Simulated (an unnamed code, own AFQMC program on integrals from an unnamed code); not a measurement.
# GaBr+ (quartet): AFQMC on the coupled-cluster ladder at distance Ga1–Br2 = 3.132 Å, cc-pVDZ

Aim: compute GaBr+ (quartet) with auxiliary-field quantum Monte Carlo on the same integrals as coupled cluster, and set the energies side by side.

Program: unnamed code, Gaussian basis, and an in-house AFQMC program on its integrals; all values are calculated. Level of theory: cc-pVDZ, frozen cores. These are calculated values, not measurements.

To be run: PBE (unrestricted); r2SCAN (unrestricted); PBE0 (unrestricted); B3LYP (unrestricted); wB97M-V (unrestricted); B2PLYP (unrestricted); CCSD(T) on UHF; CCSDT(Q) on UHF; Phaseless AFQMC, CISD trial on UHF; Phaseless AFQMC, single-determinant trial on UHF; Free-projection AFQMC, CISD trial on UHF; Free-projection AFQMC, CISD trial on UHF.

3 further runs of the same task are left out: 3 that didn't finish. Runs told in other sessions of the task aren't counted.

### Step 1. What is computed

The geometry derives from a PBE0/def2-TZVP stationary point (not a proven minimum). One bond is set to the value named and the two fragments are kept rigid. No spin-orbit coupling is included. The filled d shell of Ga, Br may be among the frozen orbitals whatever the setting's name suggests.

2 atoms, charge 1, spin multiplicity 4.

Atoms are counted from 1 here; the program's logs count them from 0.

No contacts short enough for the rule that draws bonds.

As a file:

```xyz
2
charge 1, multiplicity 4
Ga    0.0000    0.0000    0.0000
Br    0.0000    0.0000    3.1320
```

### Step 2. PBE (unrestricted)

in.yaml reads:

```yaml
crystal:
  periodic: [false, false, false]
  atoms:
    - {symbol: Ga, position_ang: [0.000000, 0.000000, 0.000000]}
    - {symbol: Br, position_ang: [0.000000, 0.000000, 3.132000]}
basis:
  gaussian: {orbitals: cc-pVDZ}
total_charge: 1
magnetization: {spin_polarized: true, initial_magnetization: 3}
hamiltonian: {xc: {name: PBE}}
output: {orbitals: {seedname: orbitals}}
```

Run with:

```bash
> dft run in.yaml --threads 1 --pin off --events-out ev --progress --plain --max-ram 1382MiB
```

Standard output:

```text
Functional definition: PBE
  name "PBE"
  cite "Perdew, Burke & Ernzerhof, Phys. Rev. Lett. 77, 3865 (1996) doi:10.1103/PhysRevLett.77.3865"
  parent pbe
  parameter kappa = 0.804
  parameter beta = 0.06672455060314922
  exchange = pbe_x(kappa = kappa, mu = beta*pi^2/3)
  correlation = pbe_c(beta = beta)
636 factors; integrals over basis functions are off by at most 4.8e-4 eV
mean field evaluation 1: about -122389.1399 eV, gradient 1.6e1 eV
mean field evaluation 2: about -122365.4886 eV, gradient 5.3e1 eV
mean field evaluation 4: about -122391.4595 eV, gradient 1.2e0 eV
mean field evaluation 8: about -122391.4755 eV, gradient 5.9e-2 eV
mean field evaluation 16: about -122391.4756 eV, gradient 4.9e-5 eV
mean field evaluation 32: about -122391.5225 eV, gradient 1.5e-5 eV
mean field evaluation 64: about -122391.4756 eV, gradient 2.7e-6 eV
mean field evaluation 96: about -122391.4581 eV, gradient 1.5e0 eV
mean field evaluation 128: about -122389.5066 eV, gradient 4.2e0 eV
mean field evaluation 160: about -122389.7282 eV, gradient 9.7e-1 eV
mean field -122391.52247071 eV, -4497.8054908452 hartree, gradient 5.4e-6 eV, S^2 3.753511; 13 other end points of the search recorded, 0 dependent functions left out
reference -122391.52250365 eV, -4497.8054920555 hartree; 34, 31 occupied and 20, 23 virtual orbitals, 636 factors
Total energy: -122391.52250365 eV, -4497.8054920555 hartree
```

It took 16 s on 1 thread of Intel Xeon Platinum 8259CL at 2.50GHz (Skylake/Cascade Lake), shared host.

From the report: ⟨S²⟩ of the determinant 3.754 (pure quartet: 3.75).

### Step 3. r2SCAN (unrestricted)

Changes to in.yaml since step 2:

```diff
@@ -9,3 +9,2 @@
 magnetization: {spin_polarized: true, initial_magnetization: 3}
-hamiltonian: {xc: {name: PBE}}
-output: {orbitals: {seedname: orbitals}}
+hamiltonian: {xc: {name: r2SCAN}}
```

Launched as before.

Standard output, shortened:

```text
Functional definition: r2SCAN
  name "r2SCAN"
  cite "Furness, Kaplan, Ning, Perdew & Sun, J. Phys. Chem. Lett. 11, 8208 (2020) doi:10.1021/acs.jpclett.0c02405"
  cite "Furness, Kaplan, Ning, Perdew & Sun, J. Phys. Chem. Lett. 11, 9248 (2020) doi:10.1021/acs.jpclett.0c03077"
  parent r2scan
[...]
636 factors; integrals over basis functions are off by at most 4.8e-4 eV
[...]
mean field -122409.08444106 eV, -4498.4508813516 hartree, gradient 2.9e-6 eV, S^2 3.759543; 14 other end points of the search recorded, 0 dependent functions left out
reference -122409.08445292 eV, -4498.4508817875 hartree; 34, 31 occupied and 20, 23 virtual orbitals, 636 factors
Total energy: -122409.08445292 eV, -4498.4508817875 hartree
```

Wall time 47 s (1 thread of Intel Xeon Platinum 8259CL at 2.50GHz (Skylake/Cascade Lake), shared host).

From the report: ⟨S²⟩ of the determinant 3.760 (pure quartet: 3.75).

### Step 4. PBE0 (unrestricted)

Changes to in.yaml since step 3:

```diff
@@ -9,2 +9,3 @@
 magnetization: {spin_polarized: true, initial_magnetization: 3}
-hamiltonian: {xc: {name: r2SCAN}}
+hamiltonian: {xc: {name: PBE0}}
+output: {orbitals: {seedname: orbitals}}
```

Same command.

Standard output, shortened:

```text
Functional definition: PBE0
  name "PBE0"
  cite "Adamo & Barone, J. Chem. Phys. 110, 6158 (1999) doi:10.1063/1.478522"
  cite "Perdew, Burke & Ernzerhof, Phys. Rev. Lett. 77, 3865 (1996) doi:10.1103/PhysRevLett.77.3865"
  parent pbe
[...]
636 factors; integrals over basis functions are off by at most 4.8e-4 eV
[...]
mean field -122394.97322272 eV, -4497.9323036425 hartree, gradient 9.2e-6 eV, S^2 3.758192; 5 other end points of the search recorded, 0 dependent functions left out
reference -122394.97324745 eV, -4497.9323045510 hartree; 34, 31 occupied and 20, 23 virtual orbitals, 636 factors
Total energy: -122394.97324745 eV, -4497.9323045510 hartree
```

Wall time 8.5 s (1 thread of Intel Xeon Platinum 8259CL at 2.50GHz (Skylake/Cascade Lake), shared host).

From the report: ⟨S²⟩ of the determinant 3.758 (pure quartet: 3.75).

### Step 5. B3LYP (unrestricted)

Changes to in.yaml since step 4:

```diff
@@ -9,3 +9,2 @@
 magnetization: {spin_polarized: true, initial_magnetization: 3}
-hamiltonian: {xc: {name: PBE0}}
-output: {orbitals: {seedname: orbitals}}
+hamiltonian: {xc: {name: B3LYP}}
```

The command is unchanged.

Standard output, shortened:

```text
Functional definition: B3LYP
  name "B3LYP"
  cite "Stephens, Devlin, Chabalowski & Frisch, J. Phys. Chem. 98, 11623 (1994) doi:10.1021/j100096a001"
  cite "Becke, Phys. Rev. A 38, 3098 (1988) doi:10.1103/PhysRevA.38.3098"
  cite "Lee, Yang & Parr, Phys. Rev. B 37, 785 (1988) doi:10.1103/PhysRevB.37.785"
  cite "Vosko, Wilk & Nusair, Can. J. Phys. 58, 1200 (1980) doi:10.1139/p80-159"
[...]
636 factors; integrals over basis functions are off by at most 4.8e-4 eV
[...]
mean field -122412.08260143 eV, -4498.5610617127 hartree, gradient 9.8e-6 eV, S^2 3.756176; 7 other end points of the search recorded, 0 dependent functions left out
reference -122412.08279587 eV, -4498.5610688585 hartree; 34, 31 occupied and 20, 23 virtual orbitals, 636 factors
Total energy: -122412.08279587 eV, -4498.5610688585 hartree
```

Wall time 15 s (1 thread of Intel Xeon Platinum 8259CL at 2.50GHz (Skylake/Cascade Lake), shared host).

From the report: ⟨S²⟩ of the determinant 3.756 (pure quartet: 3.75).

### Step 6. wB97M-V (unrestricted)

Changes to in.yaml since step 5:

```diff
@@ -9,2 +9,3 @@
 magnetization: {spin_polarized: true, initial_magnetization: 3}
-hamiltonian: {xc: {name: B3LYP}}
+hamiltonian: {xc: {name: wB97M-V}}
+output: {orbitals: {seedname: orbitals}}
```

The command is unchanged.

Standard output, shortened:

```text
Functional definition: wB97M-V
  name "wB97M-V"
  cite "Mardirossian & Head-Gordon, J. Chem. Phys. 144, 214110 (2016) doi:10.1063/1.4952647"
  cite "Becke, J. Chem. Phys. 107, 8554 (1997) doi:10.1063/1.475007"
  cite "Vydrov & Van Voorhis, J. Chem. Phys. 133, 244103 (2010) doi:10.1063/1.3521275"
  # Of w^i u^j: cxij and so on, Table III.
[...]
  gx(w, u) = 1 - cx + cx01*u + cx10*w
  gss(w, u) = css00 + css04*u^4 + css10*w + css20*w^2 + css43*w^4*u^3
  gos(w, u) = cos00 + cos10*w + (cos20 + cos21*u)*w^2 + (cos60 + cos61*u)*w^6
[...]
      + integral(e_c_pw_mod_opposite_spin*gos(b97_w_opposite, b97_u_opposite)) + vv10(b, c)
636 factors; integrals over basis functions are off by at most 4.8e-4 eV
133 factors; integrals over basis functions are off by at most 1.8e-5 eV
[...]
mean field -122403.17699036 eV, -4498.2337865425 hartree, gradient 5.2e-6 eV, S^2 3.760911; 3 other end points of the search recorded, 0 dependent functions left out
reference -122403.17702280 eV, -4498.2337877346 hartree; 34, 31 occupied and 20, 23 virtual orbitals, 636 factors
Total energy: -122403.17702280 eV, -4498.2337877346 hartree
```

It took 22 s on 1 thread of Intel Xeon Platinum 8259CL at 2.50GHz (Skylake/Cascade Lake), shared host; peak memory 0.3 GiB.

From the report: ⟨S²⟩ of the determinant 3.761 (pure quartet: 3.75).

### Step 7. B2PLYP (unrestricted)

Changes to in.yaml since step 6:

```diff
@@ -9,3 +9,3 @@
 magnetization: {spin_polarized: true, initial_magnetization: 3}
-hamiltonian: {xc: {name: wB97M-V}}
-output: {orbitals: {seedname: orbitals}}
+hamiltonian: {xc: {name: B2PLYP}}
+correlation: {electrons: outside_noble_gas}
```

The command is unchanged.

Standard output, shortened:

```text
Functional definition: B2PLYP
  name "B2PLYP"
  cite "Grimme, J. Chem. Phys. 124, 034108 (2006) doi:10.1063/1.2148954"
  cite "Becke, Phys. Rev. A 38, 3098 (1988) doi:10.1103/PhysRevA.38.3098"
  cite "Lee, Yang & Parr, Phys. Rev. B 37, 785 (1988) doi:10.1103/PhysRevB.37.785"
[...]
636 factors; integrals over basis functions are off by at most 4.8e-4 eV
[...]
mean field -122386.09511730 eV, -4497.6060392861 hartree, gradient 3.9e-7 eV, S^2 3.764043; 8 other end points of the search recorded, 0 dependent functions left out
28 core orbitals not correlated: weight in the atoms' cores, before any rotation towards them, 1.000 or more for the frozen orbitals, at most 0.000 for the correlated occupied ones
reference -122386.09523967 eV, -4497.6060437831 hartree; 6, 3 occupied and 20, 23 virtual orbitals, 636 factors
second order -3.59854179 eV of doubles, -0.00000000 eV of singles
Total energy: -122387.06684595 eV, -4497.6417496554 hartree
```

It took 22 s on 1 thread of Intel Xeon Platinum 8259CL at 2.50GHz (Skylake/Cascade Lake), shared host.

From the report: ⟨S²⟩ of the determinant 3.764 (pure quartet: 3.75).

### Step 8. CCSD(T) on UHF

Changes to in.yaml since step 7:

```diff
@@ -9,3 +9,2 @@
 magnetization: {spin_polarized: true, initial_magnetization: 3}
-hamiltonian: {xc: {name: B2PLYP}}
-correlation: {electrons: outside_noble_gas}
+correlation: {method: ccsd_t, electrons: outside_noble_gas, hamiltonian_folder: ham}
```

Launched as before.

Standard output, shortened:

```text
Functional definition: HF
  name "HF"
  cite "Fock, Z. Phys. 61, 126 (1930) doi:10.1007/BF01340294"
  parent pbe
[...]
636 factors; integrals over basis functions are off by at most 4.8e-4 eV
[...]
mean field -122321.20009789 eV, -4495.2211913101 hartree, gradient 4.8e-7 eV, S^2 3.762793; 28 other end points of the search recorded, 0 dependent functions left out
determinant -122321.20009789 eV, -4495.2211913101 hartree, with singles and doubles -122324.50313768 eV, -4495.3425757836 hartree
determinant -122321.14743186 eV, -4495.2192558692 hartree, with singles and doubles -122324.45058481 eV, -4495.3406445012 hartree
determinant -122320.43622089 eV, -4495.1931193482 hartree, with singles and doubles -122323.87823519 eV, -4495.3196110404 hartree
determinant -122320.24320390 eV, -4495.1860261044 hartree, with singles and doubles -122323.35973633 eV, -4495.3005565588 hartree
[...]
determinant -122318.11500086 eV, -4495.1078160853 hartree, with singles and doubles -122322.01794862 eV, -4495.2512467702 hartree
determinant -122317.89391442 eV, -4495.0996913086 hartree, with singles and doubles -122321.77117692 eV, -4495.2421780774 hartree
determinant -122321.20009789 eV, -4495.2211913101 hartree, with singles and doubles -122324.50557653 eV, -4495.3426654096 hartree
determinant -122321.14743186 eV, -4495.2192558692 hartree, with singles and doubles -122324.45286492 eV, -4495.3407282936 hartree
28 core orbitals not correlated: weight in the atoms' cores, before any rotation towards them, 1.000 or more for the frozen orbitals, at most 0.000 for the correlated occupied ones
reference -122321.20009789 eV, -4495.2211913101 hartree; 6, 3 occupied and 20, 23 virtual orbitals, 636 factors
second order -2.77339080 eV of doubles, -0.00000000 eV of singles
cycle   1  -3.30547708 eV  change    1.6e-6 eV  update   2.6e-6
perturbative correction -0.06454134 eV, -0.0023718507 hartree
Total energy: -122324.57011631 eV, -4495.3450372029 hartree
```

It took 77 s on 1 thread of Intel Xeon Platinum 8259CL at 2.50GHz (Skylake/Cascade Lake), shared host.

From the report: ⟨S²⟩ of the determinant 3.763 (pure quartet: 3.75); correlation -3.3700 eV; T1 0.033; largest double amplitude 0.05.

This run also writes the integrals to the folder ham.

(Part 1 of 2 ends here.)
